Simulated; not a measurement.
# BClH₆Si₂: single points with varied inputs, part 2 of 2

Gaussian basis; the settings change from run to run.

### Step 6. PBE-QIDH/def2-SVPD

Set apart from the defaults: atoms shaken by 0.03 Å.

The input, in.yaml:

```yaml
crystal:
  periodic: [false, false, false]
  atoms:
    - {symbol: Si, position_ang: [-1.277542, 0.819735, 0.641726]}
    - {symbol: Si, position_ang: [0.556484, -0.668358, 0.533666]}
    - {symbol: B, position_ang: [1.356550, -0.442380, -1.268197]}
    - {symbol: Cl, position_ang: [0.786985, -1.333963, -2.671746]}
    - {symbol: H, position_ang: [-0.852688, 2.230384, 0.509658]}
    - {symbol: H, position_ang: [-1.935357, 0.717161, 1.928844]}
    - {symbol: H, position_ang: [-2.249547, 0.500858, -0.479742]}
    - {symbol: H, position_ang: [0.072901, -2.028172, 0.761962]}
    - {symbol: H, position_ang: [1.529708, -0.297499, 1.613043]}
    - {symbol: H, position_ang: [2.218556, 0.492231, -1.536930]}
basis:
  gaussian: {orbitals: def2-SVPD}
hamiltonian: {xc: {name: PBE-QIDH}}
output: {forces: true}
```

Launch:

```bash
> dft run in.yaml --threads 2 --pin off --events-out ev --progress --plain --max-ram 4352MiB
```

Standard output, shortened:

```text
Functional definition: PBE-QIDH
  name "PBE-QIDH"
  cite "Brémond, Sancho-García, Pérez-Jiménez & Adamo, J. Chem. Phys. 141, 031101 (2014) doi:10.1063/1.4890314"
  cite "Perdew, Burke & Ernzerhof, Phys. Rev. Lett. 77, 3865 (1996) doi:10.1103/PhysRevLett.77.3865"
[...]
1379 factors; integrals over basis functions are off by at most 1.1e-3 eV
[...]
mean field -29018.43318614 eV, -1066.4077501902 hartree, gradient 1.9e-6 eV, S^2 0.000000; 0 other end points of the search recorded, 0 dependent functions left out
16 core orbitals not correlated: weight in the atoms' cores, before any rotation towards them, 1.000 or more for the frozen orbitals, at most 0.000 for the correlated occupied ones
reference -29018.43320375 eV, -1066.4077508373 hartree; 12, 12 occupied and 115, 115 virtual orbitals, 1379 factors
second order -13.87827085 eV of doubles, -0.00000000 eV of singles
[...]
Atom 0 at    -1.277542     0.819735     0.641726 Å, force    -0.021658    -0.092331    -0.969167 eV/Å
Atom 1 at     0.556484    -0.668358     0.533666 Å, force     0.132396     0.446834     0.416379 eV/Å
Atom 2 at     1.356550    -0.442380    -1.268197 Å, force     1.267534     1.545677    -1.021480 eV/Å
Atom 3 at     0.786985    -1.333963    -2.671746 Å, force     0.079577     0.044391     0.256844 eV/Å
Atom 4 at    -0.852688     2.230384     0.509658 Å, force     0.139912     0.087771    -0.120849 eV/Å
Atom 5 at    -1.935357     0.717161     1.928844 Å, force    -0.383909    -0.186693     0.625170 eV/Å
Atom 6 at    -2.249547     0.500858    -0.479742 Å, force     0.336894     0.098354     0.447105 eV/Å
Atom 7 at     0.072901    -2.028172     0.761962 Å, force    -0.198231    -0.463851     0.090434 eV/Å
Atom 8 at     1.529708    -0.297499     1.613043 Å, force    -0.138171    -0.046182    -0.154898 eV/Å
Atom 9 at     2.218556     0.492231    -1.536930 Å, force    -1.214345    -1.433970     0.430463 eV/Å
Dipole moment:     0.020787     0.036493     0.147568 e Å
```

Run time: 12 s. Hardware: 2 threads of Arm Neoverse V2, shared host.

Largest force 2.245 eV/Å, dipole 0.74 D.

### Step 7. revPBE0/def2-TZVPD

The input, in.yaml:

```yaml
crystal:
  periodic: [false, false, false]
  atoms:
    - {symbol: Si, position_ang: [-1.288781, 0.809980, 0.628278]}
    - {symbol: Si, position_ang: [0.543972, -0.654929, 0.528775]}
    - {symbol: B, position_ang: [1.364224, -0.383289, -1.280359]}
    - {symbol: Cl, position_ang: [0.797352, -1.308034, -2.642291]}
    - {symbol: H, position_ang: [-0.833432, 2.211549, 0.425497]}
    - {symbol: H, position_ang: [-1.965035, 0.712865, 1.949473]}
    - {symbol: H, position_ang: [-2.264368, 0.466861, -0.440367]}
    - {symbol: H, position_ang: [0.051169, -2.046259, 0.722167]}
    - {symbol: H, position_ang: [1.486526, -0.304700, 1.627860]}
    - {symbol: H, position_ang: [2.191475, 0.444855, -1.516032]}
basis:
  gaussian: {orbitals: def2-TZVPD}
hamiltonian: {xc: {name: revPBE0}}
```

The command is unchanged.

Standard output, shortened:

```text
Functional definition: revPBE0
  name "revPBE0"
  cite "Zhang & Yang, Phys. Rev. Lett. 80, 890 (1998) doi:10.1103/PhysRevLett.80.890"
  cite "Adamo & Barone, J. Chem. Phys. 110, 6158 (1999) doi:10.1063/1.478522"
  cite "Perdew, Burke & Ernzerhof, Phys. Rev. Lett. 77, 3865 (1996) doi:10.1103/PhysRevLett.77.3865"
[...]
1371 factors; their error is unknown
[...]
mean field -29048.25548821 eV, -1067.5036995770 hartree, gradient 2.3e-5 eV, S^2 0.000000; 0 other end points of the search recorded, 0 dependent functions left out
reference -29048.25555054 eV, -1067.5037018674 hartree; 28, 28 occupied and 195, 195 virtual orbitals, 1371 factors
Total energy: -29048.25555054 eV, -1067.5037018674 hartree
```

It took 5 s on 2 threads of Arm Neoverse V2, shared host.

### Step 8. B3LYP5/6-31G*

This run has coordinates scaled by 1.12.

The input, in.yaml:

```yaml
crystal:
  periodic: [false, false, false]
  atoms:
    - {symbol: Si, position_ang: [-1.443435, 0.907177, 0.703671]}
    - {symbol: Si, position_ang: [0.609249, -0.733521, 0.592228]}
    - {symbol: B, position_ang: [1.527931, -0.429283, -1.434002]}
    - {symbol: Cl, position_ang: [0.893035, -1.464998, -2.959366]}
    - {symbol: H, position_ang: [-0.933444, 2.476935, 0.476557]}
    - {symbol: H, position_ang: [-2.200840, 0.798408, 2.183409]}
    - {symbol: H, position_ang: [-2.536092, 0.522884, -0.493211]}
    - {symbol: H, position_ang: [0.057309, -2.291810, 0.808828]}
    - {symbol: H, position_ang: [1.664909, -0.341264, 1.823203]}
    - {symbol: H, position_ang: [2.454452, 0.498238, -1.697955]}
basis:
  gaussian: {orbitals: "6-31G*"}
hamiltonian: {xc: {name: B3LYP5}}
```

Launched as before.

Standard output, shortened:

```text
Functional definition: B3LYP5
  name "B3LYP5"
  cite "Stephens, Devlin, Chabalowski & Frisch, J. Phys. Chem. 98, 11623 (1994) doi:10.1021/j100096a001"
  cite "Becke, Phys. Rev. A 38, 3098 (1988) doi:10.1103/PhysRevA.38.3098"
  cite "Lee, Yang & Parr, Phys. Rev. B 37, 785 (1988) doi:10.1103/PhysRevB.37.785"
  cite "Vosko, Wilk & Nusair, Can. J. Phys. 58, 1200 (1980) doi:10.1139/p80-159"
[...]
828 factors; integrals over basis functions are off by at most 8.8e-4 eV
[...]
mean field -29044.57976276 eV, -1067.3686191582 hartree, gradient 2.9e-5 eV, S^2 0.000000; 0 other end points of the search recorded, 0 dependent functions left out
reference -29044.58005960 eV, -1067.3686300668 hartree; 28, 28 occupied and 56, 56 virtual orbitals, 828 factors
Total energy: -29044.58005960 eV, -1067.3686300668 hartree
```

It took 1.4 s on 2 threads of Arm Neoverse V2, shared host.

### Step 9. PBE/def2-mTZVPP

This run has a grid of angular degree 47, the search for lower states set to full.

The input, in.yaml:

```yaml
crystal:
  periodic: [false, false, false]
  atoms:
    - {symbol: Si, position_ang: [-1.288781, 0.809980, 0.628278]}
    - {symbol: Si, position_ang: [0.543972, -0.654929, 0.528775]}
    - {symbol: B, position_ang: [1.364224, -0.383289, -1.280359]}
    - {symbol: Cl, position_ang: [0.797352, -1.308034, -2.642291]}
    - {symbol: H, position_ang: [-0.833432, 2.211549, 0.425497]}
    - {symbol: H, position_ang: [-1.965035, 0.712865, 1.949473]}
    - {symbol: H, position_ang: [-2.264368, 0.466861, -0.440367]}
    - {symbol: H, position_ang: [0.051169, -2.046259, 0.722167]}
    - {symbol: H, position_ang: [1.486526, -0.304700, 1.627860]}
    - {symbol: H, position_ang: [2.191475, 0.444855, -1.516032]}
basis:
  gaussian: {orbitals: def2-mTZVPP, final_grid: {core_spheres: 20, valence_spheres: 16, degree: 47}}
hamiltonian: {xc: {name: PBE}}
scf: {lower_state_search: full}
```

Same command.

Standard output:

```text
Functional definition: PBE
  name "PBE"
  cite "Perdew, Burke & Ernzerhof, Phys. Rev. Lett. 77, 3865 (1996) doi:10.1103/PhysRevLett.77.3865"
  parent pbe
  parameter kappa = 0.804
  parameter beta = 0.06672455060314922
  exchange = pbe_x(kappa = kappa, mu = beta*pi^2/3)
  correlation = pbe_c(beta = beta)
1272 factors; their error is unknown
mean field evaluation 1: about -29035.3378 eV, gradient 2.8e1 eV
mean field evaluation 2: about -29032.8359 eV, gradient 4.0e1 eV
mean field evaluation 4: about -29038.1312 eV, gradient 1.9e0 eV
mean field evaluation 8: about -29038.1429 eV, gradient 3.6e-2 eV
mean field evaluation 16: about -29038.1204 eV, gradient 3.4e-5 eV
mean field -29038.12043916 eV, -1067.1312433941 hartree, gradient 3.4e-5 eV, S^2 0.000000; 0 other end points of the search recorded, 0 dependent functions left out
reference -29038.12049086 eV, -1067.1312452940 hartree; 28, 28 occupied and 102, 102 virtual orbitals, 1272 factors
Total energy: -29038.12049086 eV, -1067.1312452940 hartree
```

Wall time 3.5 s (2 threads of Arm Neoverse V2, shared host).

### Step 10. LC-wPBE/def2-SVPD

This run has the search for lower states set to light.

in.yaml: that of step 9 with these lines changed.

```diff
@@ -14,4 +14,5 @@
 basis:
-  gaussian: {orbitals: def2-mTZVPP, final_grid: {core_spheres: 20, valence_spheres: 16, degree: 47}}
-hamiltonian: {xc: {name: PBE}}
-scf: {lower_state_search: full}
+  gaussian: {orbitals: def2-SVPD}
+hamiltonian: {xc: {name: LC-wPBE}}
+scf: {lower_state_search: light}
+output: {forces: true}
```

Same command.

Standard output, shortened:

```text
Functional definition: LC-wPBE
  name "LC-wPBE"
  cite "Vydrov & Scuseria, J. Chem. Phys. 125, 234109 (2006) doi:10.1063/1.2409292"
  cite "Heyd & Scuseria, J. Chem. Phys. 120, 7274 (2004) doi:10.1063/1.1668634"
  cite "Ernzerhof & Perdew, J. Chem. Phys. 109, 3313 (1998) doi:10.1063/1.476928"
  cite "Perdew, Burke & Ernzerhof, Phys. Rev. Lett. 77, 3865 (1996) doi:10.1103/PhysRevLett.77.3865"
  parent pbe
[...]
1275 factors; their error is unknown
691 factors; integrals over basis functions are off by at most 3.6e-5 eV
[...]
mean field -29034.02999885 eV, -1066.9809224855 hartree, gradient 7.0e-5 eV, S^2 0.000000; 0 other end points of the search recorded, 0 dependent functions left out
[...]
reference -29034.02999886 eV, -1066.9809224859 hartree; 28, 28 occupied and 115, 115 virtual orbitals, 1275 factors
Total energy: -29034.02999886 eV, -1066.9809224859 hartree
Atom 0 at    -1.288781     0.809980     0.628278 Å, force     0.058582    -0.061419     0.015922 eV/Å
Atom 1 at     0.543972    -0.654929     0.528775 Å, force    -0.125081     0.068578     0.040482 eV/Å
Atom 2 at     1.364224    -0.383289    -1.280359 Å, force    -0.091948    -0.106271     0.071442 eV/Å
Atom 3 at     0.797352    -1.308034    -2.642291 Å, force    -0.015742    -0.040004    -0.068084 eV/Å
Atom 4 at    -0.833432     2.211549     0.425497 Å, force     0.016011     0.045715    -0.009085 eV/Å
Atom 5 at    -1.965035     0.712865     1.949473 Å, force    -0.012748    -0.005148     0.033335 eV/Å
Atom 6 at    -2.264368     0.466861    -0.440367 Å, force    -0.031125    -0.007538    -0.034258 eV/Å
Atom 7 at     0.051169    -2.046259     0.722167 Å, force     0.000957    -0.045266    -0.002981 eV/Å
Atom 8 at     1.486526    -0.304700     1.627860 Å, force     0.040116     0.005095     0.019968 eV/Å
Atom 9 at     2.191475     0.444855    -1.516032 Å, force     0.160977     0.146257    -0.066741 eV/Å
Dipole moment:     0.055770     0.062793     0.110775 e Å
```

Run time: 3.7 s. Hardware: 2 threads of Arm Neoverse V2, shared host.

Largest force 0.228 eV/Å, dipole 0.67 D.

### Step 11. All runs side by side

```csv
level,charge,multiplicity,geometry,functions,energy (eV),time
r2SCAN50/def2-TZVPD,-1,2,relaxed,223,-29050.748,25 s
PBEsol/6-31G,0,1,relaxed,60,-28981.759,0.9 s
r2SCAN0/6-31G*,0,1,relaxed,84,-29047.722,3.6 s
r2SCAN/def2-mTZVP,0,1,scaled,103,-29047.547,4.7 s
PBE-QIDH/def2-SVPD,0,1,shaken,143,-29023.059,12 s
revPBE0/def2-TZVPD,0,1,relaxed,223,-29048.256,5 s
B3LYP5/6-31G*,0,1,scaled,84,-29044.580,1.4 s
PBE/def2-mTZVPP,0,1,relaxed,130,-29038.120,3.5 s
LC-wPBE/def2-SVPD,0,1,relaxed,143,-29034.030,3.7 s
```

### Step 12. What came out

This closing draws on all 2 parts.

```
                                         quantity                      value
                                             runs                          9
                                         quickest        PBEsol/6-31G, 0.9 s
                                          slowest  r2SCAN50/def2-TZVPD, 25 s
spread of total energies, same state and geometry                    66.5 eV
                  dipole, same state and geometry             0.67 to 0.74 D
```

r2SCAN50/def2-TZVPD took 28 times as long as PBEsol/6-31G. The jobs differ in tasks and options as well as level. Total energies at one charge and spin differ by 66 eV between levels, so only differences within one level mean anything. At the PBE0-D4/def2-TZVP geometry and in the same state, runs without warnings or point charges leave forces up to 0.23 eV/Å (LC-wPBE/def2-SVPD), against 2.9 eV/Å where the atoms were moved.
